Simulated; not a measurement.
# BN: how settings move the results, part 2 of 2

Aim, for BN: sweep the functional.

DFT PBE, scalar-relativistic, plane waves, PAW for the base; runs at other levels say so in their headings and inputs. Earlier steps stand in the parts before. Steps at another level of theory say so in their titles or inputs.

## 7. Functional set to PBE0

input.yaml reads:

```yaml
crystal:
  lattice:
    - [0.0, 3.49531583, 2.16609124]
    - [1.2516321, 0.0, 2.16609124]
    - [1.2516321, 3.49531583, 0.0]
  atoms:
    - { symbol: B, position: [4.865e-05, 4.865e-05, 0.99995135] }
    - { symbol: "N", position: [0.66665134, 0.66665134, 0.33334866] }
basis:
  ecutwfc: 420
kpoints:
  mp_grid: { grid: [8, 8, 8] }
hamiltonian:
  xc: pbe0
scf:
  occupations: { method: gaussian, width: 0.02 }
output:
  forces: true
  stress: true
  eigenvalues: true
```

Run with:

```sh
> dft run input.yaml --threads 1 --pin off --max-ram 2560MiB --backend cpu --events-out ev --progress --plain --runs-dir out
```

The log of the run:

```text
Warning: output.stress: scf.convergence.dr2_threshold = 1e-7 eV (the SCF's general default) is looser than the 2e-10 eV advised for a printed stress (1e-10 eV for each atom of the cell: 2). What an SCF threshold leaves in a stress goes as its square root, and in the free energy as the threshold itself, and one threshold admits the most on a small cell: of the crystals measured, under no hybrid functional and no lock of the moments, on runs that ended without the residual-converged pass, on stresses that held no estimate of that error, the worst erred by over 100 MPa in a component at 1e-7 eV an atom and by under 5 at 1e-10. Set scf.convergence.dr2_threshold to 2e-10 eV or tighter. The threshold is an SCF's pass mark: one that does not reach it within its budget of iterations ends unconverged, or closes short of it on a stop that the run arms, and scf.convergence.dr2_threshold's page says what that costs each kind of run
Warning: output.stress: scf.exx.energy_threshold = 1e-6 eV is looser than the 2e-8 eV advised for a stress under a hybrid functional (1e-8 eV for each atom of the cell: 2). Every SCF of the exchange loop can meet its threshold on dr2 while the loop round them stops early: no threshold on dr2 bounds what that leaves in the stress. Set scf.exx.energy_threshold to 2e-8 eV or tighter. The threshold is the loop's pass mark: a loop that does not reach it within its budget of cycles ends unconverged, and scf.exx.energy_threshold's page has the law
Warning: RAYON_NUM_THREADS=1 ignored (pool sized by the plan → 1); use --threads N
Engine: dft, x86_64-unknown-linux-gnu
Pseudopotentials: kind: paw
Pseudopotential: B, paw, valence charge 3, recommended cutoff 420 eV (normal), B.paw
Pseudopotential: N, paw, valence charge 5, recommended cutoff 420 eV (normal), N.paw
Functional definition: PBE0
  parameter a = 0.25
  parameter kappa = 0.804
  parameter beta = 0.06672455060314922
  exchange = (1 - a)*pbe_x(kappa = kappa, mu = beta*pi^2/3) + a*exact_x
  correlation = pbe_c(beta = beta)
Crystal: 2 atoms, lattice volume = 18.953 Å³
Basis set: ecut = 420 eV, 365 PW (Γ), exchange–correlation on 60×36×50 points (8 copies of the dense FFT grid, shifted against one another)
Bands: 8, of which v1, the nominal top of the filled ones, is band 4 counted from 1 (3 counted from 0)
Symmetry: 4 space group operations
Space group: Fmm2 (ITA 42), of the structure as read, at distance tolerance 2.7e-5 Å
k-points: 95 of 512 (time reversal used)
Non-local potential: B, projectors of the file, l = 0: 2, l = 1: 2, l = 2: 1
Non-local potential: N, projectors of the file, l = 0: 2, l = 1: 2, l = 2: 1
PAW form: soft (Blöchl's): semilocal exchange-correlation on the pseudo side does not see the compensation charge
PAW frozen core: B, regenerated for the run's functional, and the local potential with it (the file was generated under x = pbe(κ = 0.804, μ = 0.2195149727645171), c = pbe(β = 0.06672455060314922))
PAW frozen core: N, regenerated for the run's functional, and the local potential with it (the file was generated under x = pbe(κ = 0.804, μ = 0.2195149727645171), c = pbe(β = 0.06672455060314922))
PAW one-centre angular grid: B, 110 points (default); XC on 64 Gauss nodes
PAW one-centre angular grid: N, 110 points (default); XC on 64 Gauss nodes
Initial density: superposition of atomic densities (neutral atoms: chi_scale 0, normalization atom), corrected by the library's trained network
Initial wavefunctions: pseudopotential atomic-orbital guess
Functional: x = pbe(κ = 0.804, μ = 0.2195149727645171), c = pbe(β = 0.06672455060314922), warm-up for x = 0.75 pbe(κ = 0.804, μ = 0.2195149727645171) + 0.25 exact, c = pbe(β = 0.06672455060314922)
SCF iter   1: F=—  HF=-542.411836 eV  |F-HF|=—  |Δ(HF+E_count)|=         —  Δρ=1.95e-3  dr2=2.88e-4  ethr=1.77e-3  ⟨swp⟩=2.1  Hψ=5295  notcnv=0
preconditioner: auto → none  [insulator: Δε(μ)=3.814 eV  Ē_g=18.469 eV  σ=0.020 eV  W_gap=1.00  n_scr=2 (ndim 8)  ℏωp=24.1 eV  f_vac=0.044  D(μ)=0.00/eV (n_scr^D=0)]
SCF iter   2: F=-542.412582 eV  HF=-542.412382 eV  |F-HF|=2.00e-4  |Δ(HF+E_count)|=   5.46e-4  Δρ=8.55e-4  dr2=3.62e-5  ethr=3.60e-6  ⟨swp⟩=3.4  Hψ=1831  notcnv=0  defer=7
SCF 1 stopped early in 2 iterations: F = -542.412582 eV  dr2 = 3.62e-5
Initial density: handed on by an earlier stage of this run
Initial wavefunctions: those handed on with the density
Functional: x = 0.75 pbe(κ = 0.804, μ = 0.2195149727645171) + 0.25 exact, c = pbe(β = 0.06672455060314922)
Frozen-core exchange: fock
SCF iter   1: F=—  HF=-542.636196 eV  |F-HF|=—  |Δ(HF+E_count)|=         —  Δρ=7.37e-3  dr2=6.98e-3  ethr=4.53e-6  ⟨swp⟩=6.5  Hψ=3665  notcnv=0
preconditioner: auto → none  [insulator: Δε(μ)=5.782 eV  Ē_g=21.626 eV  σ=0.020 eV  W_gap=1.00  n_scr=2 (ndim 8)  ℏωp=24.1 eV  f_vac=0.042  D(μ)=0.00/eV (n_scr^D=0)]
SCF iter   2: F=—  HF=-542.633917 eV  |F-HF|=—  |Δ(HF+E_count)|=   2.28e-3  Δρ=3.45e-3  dr2=1.43e-3  ethr=4.53e-6  ⟨swp⟩=3.3  Hψ=2133  notcnv=0  defer=1
SCF iter   3: F=—  HF=-542.637936 eV  |F-HF|=—  |Δ(HF+E_count)|=   4.02e-3  Δρ=1.90e-3  dr2=6.10e-4  ethr=4.53e-6  ⟨swp⟩=3.3  Hψ=1821  notcnv=0  defer=8
iter 4 solved again at ethr=6.36e-8 eV; its pass at ethr=4.53e-6 eV (dr2=5.09e-6 eV) is discarded
SCF iter   4: F=—  HF=-542.637753 eV  |F-HF|=—  |Δ(HF+E_count)|=   1.83e-4  Δρ=2.42e-4  dr2=2.82e-5  ethr=6.36e-8  ⟨swp⟩=2.8  Hψ=2836  notcnv=0
SCF iter   5: F=—  HF=-542.637852 eV  |F-HF|=—  |Δ(HF+E_count)|=   9.93e-5  Δρ=3.32e-4  dr2=1.91e-5  ethr=6.36e-8  ⟨swp⟩=3.1  Hψ=1480  notcnv=0  defer=2
SCF iter   6: F=-542.637847 eV  HF=-542.637847 eV  |F-HF|=1.23e-8  |Δ(HF+E_count)|=   5.16e-6  Δρ=2.87e-5  dr2=1.29e-6  ethr=6.36e-8  ⟨swp⟩=3.0  Hψ=1538  notcnv=0
SCF 2 stopped early in 6 iterations: F = -542.637847 eV  dr2 = 1.29e-6
  Residual-converged pass: ⟨swp⟩=3.3  Hψ=1551  notcnv=0  max |occ|·‖R‖ = 6.6e-6 eV (tolerance 6.7e-6 eV)  dr2=1.29e-6  dr2_onsite=6.45e-9  max |Δocc| = 0.0e0
hybrid outer 1: dexx = +4.264e-3 eV, tail = 9.57e-6 eV
Frozen-core exchange: fock
SCF iter   1: F=—  HF=-542.637907 eV  |F-HF|=—  |Δ(HF+E_count)|=         —  Δρ=7.01e-5  dr2=6.35e-7  ethr=5.98e-7  ⟨swp⟩=3.8  Hψ=1890  notcnv=0
preconditioner: auto → none  [insulator: Δε(μ)=5.796 eV  Ē_g=21.627 eV  σ=0.020 eV  W_gap=1.00  n_scr=2 (ndim 8)  ℏωp=24.1 eV  f_vac=0.046  D(μ)=0.00/eV (n_scr^D=0)]
SCF iter   2: F=—  HF=-542.637907 eV  |F-HF|=—  |Δ(HF+E_count)|=   1.46e-7  Δρ=1.64e-5  dr2=7.98e-8  ethr=6.77e-9  ⟨swp⟩=3.0  Hψ=1384  notcnv=0
SCF iter   3: F=—  HF=-542.637907 eV  |F-HF|=—  |Δ(HF+E_count)|=   2.38e-7  Δρ=1.31e-5  dr2=1.94e-8  ethr=1.83e-10  ⟨swp⟩=3.3  Hψ=1704  notcnv=0  defer=4
SCF iter   4: F=-542.637907 eV  HF=-542.637907 eV  |F-HF|=2.01e-10  |Δ(HF+E_count)|=   2.90e-9  Δρ=3.38e-6  dr2=6.82e-10  ethr=1.83e-10  ⟨swp⟩=3.0  Hψ=1328  notcnv=0  defer=4
SCF 3 converged in 4 iterations: F = -542.637907 eV  dr2 = 6.82e-10
  Residual-converged pass: ⟨swp⟩=3.4  Hψ=1567  notcnv=0  max |occ|·‖R‖ = 4.4e-7 eV (tolerance 4.4e-7 eV)  dr2=6.61e-10  dr2_onsite=1.03e-10  max |Δocc| = 0.0e0
hybrid outer 2: dexx = +3.366e-7 eV, tail = 4.63e-9 eV, Δε = 2.51e-3 eV (about 6.35e-5 eV left of the loop's levels), ΔF = 8.40e-5 eV/Å (tail 1.38e-4)
hybrid SCF converged: 2 outer / 10 inner (+2 warm-up), last move |dexx| = 3.37e-7 eV, tail = 4.63e-9 eV
Stability not checked: this state was not tested for a lower state beside it, because the functional holds exact exchange (a hybrid, or Hartree-Fock), whose exchange loop this test does not read (fock_operator; see scf.lower_state_search)
Free energy (F): -542.637907 eV
Frozen-core exchange: fock
Harris-Foulkes:  -542.637907 eV  (|F-HF|=2.01e-10)
Internal energy: -542.637907 eV  (E = F + TS)
E sigma→0 (E₀):  -542.637907 eV
Fermi energy:    6.079206 eV
--- Per-component energies (eV) ---
  E_band       = -38.943690
  E_kinetic    = 183.499400
  E_local      = -372.720862  (includes V_loc(G=0)·N_el)
  E_nonlocal   = 56.885800
  E_hartree    = 123.252699
  E_xc         = -71.454946
  E_vxc        = -88.595255  (∫ρ·V_xc dr)
  E_exx        = -22.707202  (= α·E_x^exact, valence–valence)
  E_paw        = -205.074899  (= ΣΔE_a)
  E_vpaw       = -19.103577  (= ΣTr[D̂ρ^β])
  E_aug_tail   = 0.000099  (compensation charges beyond the density's cutoff)
  E_ewald      = -234.283781
  E_core_change = -0.034215  (= ΣΔE_core)
  E_smearing   = -0.000000  (= −TS)
  E_closure    = -0.000000  (closes the sum)
  Σ components = -542.637907   (vs F -542.637907, Δ=-1.14e-13)
--- Forces (eV/Å), atoms counted from 1 ---
  atom   1  B     -0.00000000     0.00000000     0.00978095
  atom   2  N      0.00000000    -0.00000000    -0.00977917
  max |Σ_I F_I| component: 1.78e-6 eV/Å
--- Stress (GPa, compression-positive) ---
       -3.004031       0.000000       0.000000
        0.000000       1.300536      -0.000000
        0.000000      -0.000000      -2.996454
  P = ⅓ Tr σ = -1.5666 GPa (-15.666 kbar)
--- Band table (eV; the first three rows and the last of 95) ---
  k-point 0: bands = ["-16.5636", "-1.7916", "1.4550", "1.4635", "9.8673", "17.1963", "17.2644", "19.1452"]
  k-point 1: bands = ["-16.2277", "-1.4523", "0.1643", "0.8706", "10.5708", "17.0235", "17.9567", "18.5944"]
  k-point 2: bands = ["-15.2701", "-2.6487", "-0.4362", "-0.2963", "12.2351", "15.1976", "16.7114", "22.0011"]
  k-point 94: bands = ["-13.1615", "-6.8985", "-1.5806", "2.5830", "11.1799", "14.8284", "17.4942", "19.0107"]
```

Run time: 56 s. Hardware: 1 thread of Intel Xeon at 2.70GHz, shared host; peak memory 1.3 GiB.

Result: -271.3190 eV/atom at zero smearing, pressure -1.57 GPa, largest force 0.010 eV/Å and a gap of 5.80 eV on the mesh.

## 8. Functional: r2SCANh

input.yaml, as its differences from that of step 7:

```diff
@@ -9,3 +9,3 @@
 basis:
-  ecutwfc: 420
+  ecutwfc: 500
 kpoints:
@@ -13,3 +13,3 @@
 hamiltonian:
-  xc: pbe0
+  xc: r2scanh
 scf:
@@ -20 +20,5 @@
   eigenvalues: true
+  write_density: true
+  write_potential: true
+  elf: true
+  volumetric_format: npy
```

Run with:

```sh
> dft run input.yaml --threads 1 --pin off --max-ram 2560MiB --backend cpu --events-out ev --progress --plain --runs-dir out
```

The log of the run:

```text
Warning: output.stress: scf.convergence.dr2_threshold = 1e-7 eV (the SCF's general default) is looser than the 2e-10 eV advised for a printed stress (1e-10 eV for each atom of the cell: 2). What an SCF threshold leaves in a stress goes as its square root, and in the free energy as the threshold itself, and one threshold admits the most on a small cell: of the crystals measured, under no hybrid functional and no lock of the moments, on runs that ended without the residual-converged pass, on stresses that held no estimate of that error, the worst erred by over 100 MPa in a component at 1e-7 eV an atom and by under 5 at 1e-10. Set scf.convergence.dr2_threshold to 2e-10 eV or tighter. The threshold is an SCF's pass mark: one that does not reach it within its budget of iterations ends unconverged, or closes short of it on a stop that the run arms, and scf.convergence.dr2_threshold's page says what that costs each kind of run
Warning: output.stress: scf.exx.energy_threshold = 1e-6 eV is looser than the 2e-8 eV advised for a stress under a hybrid functional (1e-8 eV for each atom of the cell: 2). Every SCF of the exchange loop can meet its threshold on dr2 while the loop round them stops early: no threshold on dr2 bounds what that leaves in the stress. Set scf.exx.energy_threshold to 2e-8 eV or tighter. The threshold is the loop's pass mark: a loop that does not reach it within its budget of cycles ends unconverged, and scf.exx.energy_threshold's page has the law
Warning: RAYON_NUM_THREADS=1 ignored (pool sized by the plan → 1); use --threads N
[... 4 set-up lines as earlier in the session ...]
Functional definition: r2SCANh
  parameter a = 0.1
  parameter k0 = 0.174
  parameter k1 = 0.065
  parameter a1 = 4.9479
  exchange = (1 - a)*r2scan_x(k0 = k0, k1 = k1, a1 = a1) + a*exact_x
  correlation = r2scan_c
Crystal: 2 atoms, lattice volume = 18.953 Å³
Basis set: ecut = 500 eV, 499 PW (Γ), exchange–correlation on 120×80×120 points (64 copies of the dense FFT grid, shifted against one another)
Bands: 8, of which v1, the nominal top of the filled ones, is band 4 counted from 1 (3 counted from 0)
[... 2 set-up lines as earlier in the session ...]
k-points: 95 of 512 (time reversal used)
[... 5 set-up lines as earlier in the session ...]
PAW one-centre angular grid: B, 302 points (default); XC on 160 Gauss nodes
PAW one-centre angular grid: N, 302 points (default); XC on 160 Gauss nodes
[... 2 set-up lines as earlier in the session ...]
Functional: x = r2scan, c = r2scan; τ floored in thin density (d = 2e-4 eV/Å³), warm-up for x = 0.9 r2scan + 0.1 exact, c = r2scan; τ floored in thin density (d = 2e-4 eV/Å³)
SCF iter   1: F=—  HF=-544.056548 eV  |F-HF|=—  |Δ(HF+E_count)|=         —  Δρ=8.16e-3  dr2=8.88e-3  dr2_τ=3.44e-1  ethr=1.77e-3  ⟨swp⟩=7.7  Hψ=3845  notcnv=0
preconditioner: auto → none  [insulator: Δε(μ)=4.321 eV  Ē_g=19.571 eV  σ=0.020 eV  W_gap=1.00  n_scr=2 (ndim 8)  ℏωp=24.1 eV  f_vac=0.044  D(μ)=0.00/eV (n_scr^D=0)]
SCF iter   2: F=—  HF=-544.122402 eV  |F-HF|=—  |Δ(HF+E_count)|=   6.59e-2  Δρ=4.95e-3  dr2=2.01e-3  dr2_τ=1.38e-4  ethr=1.11e-4  ⟨swp⟩=4.0  Hψ=2367  notcnv=0  defer=20
iter 3 solved again at ethr=1.58e-6 eV; its pass at ethr=2.52e-5 eV (dr2=1.26e-4 eV) is discarded
SCF iter   3: F=-544.122242 eV  HF=-544.122301 eV  |F-HF|=5.90e-5  |Δ(HF+E_count)|=   1.01e-4  Δρ=8.81e-4  dr2=1.17e-4  dr2_τ=5.22e-5  ethr=1.58e-6  ⟨swp⟩=2.2  Hψ=2774  notcnv=0
SCF 1 stopped early in 3 iterations: F = -544.122242 eV  dr2 = 1.17e-4
[... 2 set-up lines as earlier in the session ...]
Functional: x = 0.9 r2scan + 0.1 exact, c = r2scan; τ floored in thin density (d = 2e-4 eV/Å³)
Frozen-core exchange: fock
SCF iter   1: F=—  HF=-544.027511 eV  |F-HF|=—  |Δ(HF+E_count)|=         —  Δρ=2.06e-3  dr2=5.93e-4  dr2_τ=5.56e-5  ethr=1.46e-5  ⟨swp⟩=5.1  Hψ=2854  notcnv=0
preconditioner: auto → none  [insulator: Δε(μ)=5.008 eV  Ē_g=20.668 eV  σ=0.020 eV  W_gap=1.00  n_scr=2 (ndim 8)  ℏωp=24.1 eV  f_vac=0.035  D(μ)=0.00/eV (n_scr^D=0)]
SCF iter   2: F=—  HF=-544.027430 eV  |F-HF|=—  |Δ(HF+E_count)|=   8.13e-5  Δρ=5.75e-4  dr2=4.88e-5  dr2_τ=3.89e-6  ethr=6.74e-6  ⟨swp⟩=2.7  Hψ=1558  notcnv=0
SCF iter   3: F=—  HF=-544.027797 eV  |F-HF|=—  |Δ(HF+E_count)|=   3.68e-4  Δρ=3.43e-4  dr2=1.34e-5  dr2_τ=4.95e-7  ethr=4.38e-7  ⟨swp⟩=3.0  Hψ=1509  notcnv=0  defer=2
SCF iter   4: F=—  HF=-544.027799 eV  |F-HF|=—  |Δ(HF+E_count)|=   1.75e-6  Δρ=1.07e-4  dr2=1.60e-6  dr2_τ=3.86e-8  ethr=1.67e-7  ⟨swp⟩=2.1  Hψ=1167  notcnv=0
SCF iter   5: F=—  HF=-544.027799 eV  |F-HF|=—  |Δ(HF+E_count)|=   2.29e-7  Δρ=1.19e-5  dr2=2.26e-7  dr2_τ=1.76e-9  ethr=1.89e-8  ⟨swp⟩=2.8  Hψ=1340  notcnv=0
SCF iter   6: F=—  HF=-544.027801 eV  |F-HF|=—  |Δ(HF+E_count)|=   1.90e-6  Δρ=3.19e-5  dr2=1.66e-7  dr2_τ=1.28e-8  ethr=1.19e-10  ⟨swp⟩=4.3  Hψ=2611  notcnv=0  defer=3
SCF iter   7: F=-544.027801 eV  HF=-544.027801 eV  |F-HF|=9.68e-9  |Δ(HF+E_count)|=   4.03e-8  Δρ=1.54e-5  dr2=3.64e-8  dr2_τ=1.98e-9  ethr=1.19e-10  ⟨swp⟩=4.0  Hψ=1810  notcnv=0
SCF 2 converged in 7 iterations: F = -544.027801 eV  dr2 = 3.64e-8
  Residual-converged pass: ⟨swp⟩=2.5  Hψ=1185  notcnv=0  max |occ|·‖R‖ = 6.5e-6 eV (tolerance 6.7e-6 eV)  dr2=3.65e-8  dr2_τ=1.99e-9  dr2_onsite=1.81e-9  max |Δocc| = 0.0e0
hybrid outer 1: dexx = +1.191e-4 eV, tail = 1.26e-7 eV
Frozen-core exchange: fock
SCF iter   1: F=—  HF=-544.027802 eV  |F-HF|=—  |Δ(HF+E_count)|=         —  Δρ=1.51e-5  dr2=3.31e-8  dr2_τ=3.13e-9  ethr=7.86e-9  ⟨swp⟩=3.7  Hψ=1719  notcnv=0
preconditioner: auto → none  [insulator: Δε(μ)=5.005 eV  Ē_g=20.664 eV  σ=0.020 eV  W_gap=1.00  n_scr=2 (ndim 8)  ℏωp=24.1 eV  f_vac=0.037  D(μ)=0.00/eV (n_scr^D=0)]
SCF iter   2: F=-544.027802 eV  HF=-544.027802 eV  |F-HF|=4.76e-10  |Δ(HF+E_count)|=   1.25e-9  Δρ=2.64e-6  dr2=4.17e-10  dr2_τ=6.43e-11  ethr=4.03e-10  ⟨swp⟩=3.0  Hψ=1354  notcnv=0
SCF 3 converged in 2 iterations: F = -544.027802 eV  dr2 = 4.17e-10
  Residual-converged pass: ⟨swp⟩=4.0  Hψ=1786  notcnv=0  max |occ|·‖R‖ = 4.2e-7 eV (tolerance 4.4e-7 eV)  dr2=4.49e-10  dr2_τ=6.65e-11  dr2_onsite=2.40e-10  max |Δocc| = 0.0e0
hybrid outer 2: dexx = +8.872e-10 eV, tail = 1.43e-9 eV, Δε = 1.81e-4 eV (about 2.66e-5 eV left of the loop's levels), ΔF = 2.02e-5 eV/Å (tail 1.16e-4)
hybrid SCF converged: 2 outer / 9 inner (+3 warm-up), last move |dexx| = 8.87e-10 eV, tail = 1.43e-9 eV
Stability not checked: this state was not tested for a lower state beside it, because the functional holds exact exchange (a hybrid, or Hartree-Fock), whose exchange loop this test does not read (fock_operator; see scf.lower_state_search)
Free energy (F): -544.027802 eV
Frozen-core exchange: fock
Harris-Foulkes:  -544.027802 eV  (|F-HF|=4.76e-10)
Internal energy: -544.027802 eV  (E = F + TS)
E sigma→0 (E₀):  -544.027802 eV
Fermi energy:    6.171552 eV
--- Per-component energies (eV) ---
  E_band       = -33.653414
  E_kinetic    = 183.533752
  E_local      = -372.692982  (includes V_loc(G=0)·N_el)
  E_nonlocal   = 56.813516
  E_hartree    = 123.340758
  E_xc         = -82.752710
  E_vxc        = -114.020018  (∫ρ·V_xc dr)
  E_exx        = -9.090090  (= α·E_x^exact, valence–valence)
  E_paw        = -208.839950  (= ΣΔE_a)
  E_vpaw       = -21.959898  (= ΣTr[D̂ρ^β])
  E_aug_tail   = 0.000019  (compensation charges beyond the density's cutoff)
  E_vtau       = 6.170736  (kinetic-family band-sum trace: ∫τ·v_τ [+ j·A + Jᵃ·Aᵃ] dr)
  E_ewald      = -234.283781
  E_core_change = -0.056334  (= ΣΔE_core)
  E_smearing   = -0.000000  (= −TS)
  E_closure    = 0.000001  (closes the sum)
  Σ components = -544.027802   (vs F -544.027802, Δ=0.00e0)
--- Forces (eV/Å), atoms counted from 1 ---
  atom   1  B     -0.00000000     0.00000000     0.00845760
  atom   2  N      0.00000000    -0.00000000    -0.00844889
  max |Σ_I F_I| component: 8.71e-6 eV/Å
--- Stress (GPa, compression-positive) ---
       -2.670356       0.000000       0.000000
        0.000000      -0.050135      -0.000000
        0.000000      -0.000000      -2.689635
  P = ⅓ Tr σ = -1.8034 GPa (-18.034 kbar)
--- Band table (eV; the first three rows and the last of 95) ---
  k-point 0: bands = ["-15.8257", "-1.1425", "2.0893", "2.0971", "9.4884", "16.8459", "16.9135", "18.8396"]
  k-point 1: bands = ["-15.4949", "-0.8123", "0.8053", "1.5120", "10.1988", "16.7082", "17.6413", "18.2465"]
  k-point 2: bands = ["-14.5540", "-1.9739", "0.1739", "0.3625", "11.8692", "14.8749", "16.4244", "21.6703"]
  k-point 94: bands = ["-12.5027", "-6.1376", "-0.9011", "3.1025", "10.8958", "14.4883", "17.1568", "18.7836"]
```

It took 77 s on 1 thread of Intel Xeon at 2.70GHz, shared host; peak memory 1.6 GiB.

Axes a, b and c in the maps are those of this run's conventional cell (a, b, c = 2.503, 6.991, 4.332 Å).

Density in a lattice plane of the grid's cell (edges 2.50 and 4.33 Å, at 0.000 of the third edge), which holds B and N.

Ten even steps from ' ' (0.15 e/Å³) to '@' (3.70 e/Å³):
```
............      ..........
::::....              ....::
==--::..              ..::--
**++--::..          ..::--++
@@%%**--..          ..--**%%
@@@@##++::..      ..::++##@@
@@@@%%**--::......::--**%%@@
@@@@##++==::......::==++##@@
++++++==--::..  ..::--==++++
::::::::::..      ..::::::::
    ......................  
        ....::::::....      
        ..::--==--::..      
      ..::--++**++--::..    
      ..--**%%@@%%**--..    
    ..::++##@@@@@@##++::..  
....::--**%%@@@@@@%%**--::..
....::==++##@@@@@@##++==::..
  ..::--==++++++++++==--::..
    ..::::::::::::::::::..  
```
Columns run along the first of these edges and rows up along the second, over one cell in 14 and 20 even steps from the bottom left corner. Atoms in the plane (fractional): B at (0.00, 0.00), B at (0.50, 0.50), N at (0.00, 0.67), N at (0.50, 0.17).

ELF in the same plane.

Ten even steps from '0' (0.01) to '9' (0.92):
```
00134544444311
76542111112356
99863100013689
99875200025789
66776421246776
12577632367752
02689852579862
35899841489985
78999610269998
77886300036887
44443110013454
11123567654211
00136899986310
00257899987520
12467766677642
23677521257763
25798620268985
14899853589984
02699987899961
00368877788630
```
Columns run along the first of these edges and rows up along the second, over one cell in 14 and 20 even steps from the bottom left corner. Atoms in the plane (fractional): B at (0.00, 0.00), B at (0.50, 0.50), N at (0.00, 0.67), N at (0.50, 0.17).

Both are smooth fields of the valence electrons: close to the nuclei they are not physical.

The highest ELF values outside the cores: 0.93 on the N–B line, 0.7 Å from N; 0.92 on the B–N line, 0.6 Å from B.

Read-out: -272.0139 eV/atom at zero smearing, pressure -1.80 GPa, largest force 0.008 eV/Å and a gap of 5.01 eV on the mesh.

## 9. What the functional changes

The atoms stay where they are; pressure is positive in compression.

```tsv
functional	mesh	cutoff (eV)	gap on the mesh (eV)	gap less HSE06's (eV)	pressure (GPa)	largest force (eV/Å)	CPU time	time against the first
PBE	12×12×12	420	3.85	-1.20	3.2	0.010	5.5 s	1
LDA	12×12×12	420	3.66	-1.40	-4.2	0.010	3.9 s	0.7
PBEsol	12×12×12	420	3.75	-1.31	0.6	0.010	4.3 s	0.77
r2SCAN	12×12×12	500	4.33	-0.73	-0.5	0.008	15 s	2.6
HSE06	8×8×8	420	5.05	+0.00	-1.5	0.010	62 s	11
PBE0	8×8×8	420	5.80	+0.74	-1.6	0.010	55 s	10
r2SCANh	8×8×8	500	5.01	-0.05	-1.8	0.008	77 s	14
```

Times: CPU seconds on a shared machine, a rough guide. The hybrids ran on a coarser mesh, which can miss the band edges, so their gaps and times are not like for like.

## 10. Results

What follows sums up all 2 parts.

```
                          quantity                                                                                     value
gap on the mesh (eV) by functional  PBE: 3.85; LDA: 3.66; PBEsol: 3.75; r2SCAN: 4.33; HSE06: 5.05; PBE0: 5.80; r2SCANh: 5.01
```

**Reading.** The gap on the mesh runs from 3.66 eV (LDA) to 5.80 eV (PBE0). Of the semilocal functionals r2SCAN comes nearest to HSE06, 0.73 eV below, at 0.23 of its time. HSE06 serves as the yardstick here; it is no measured gap.
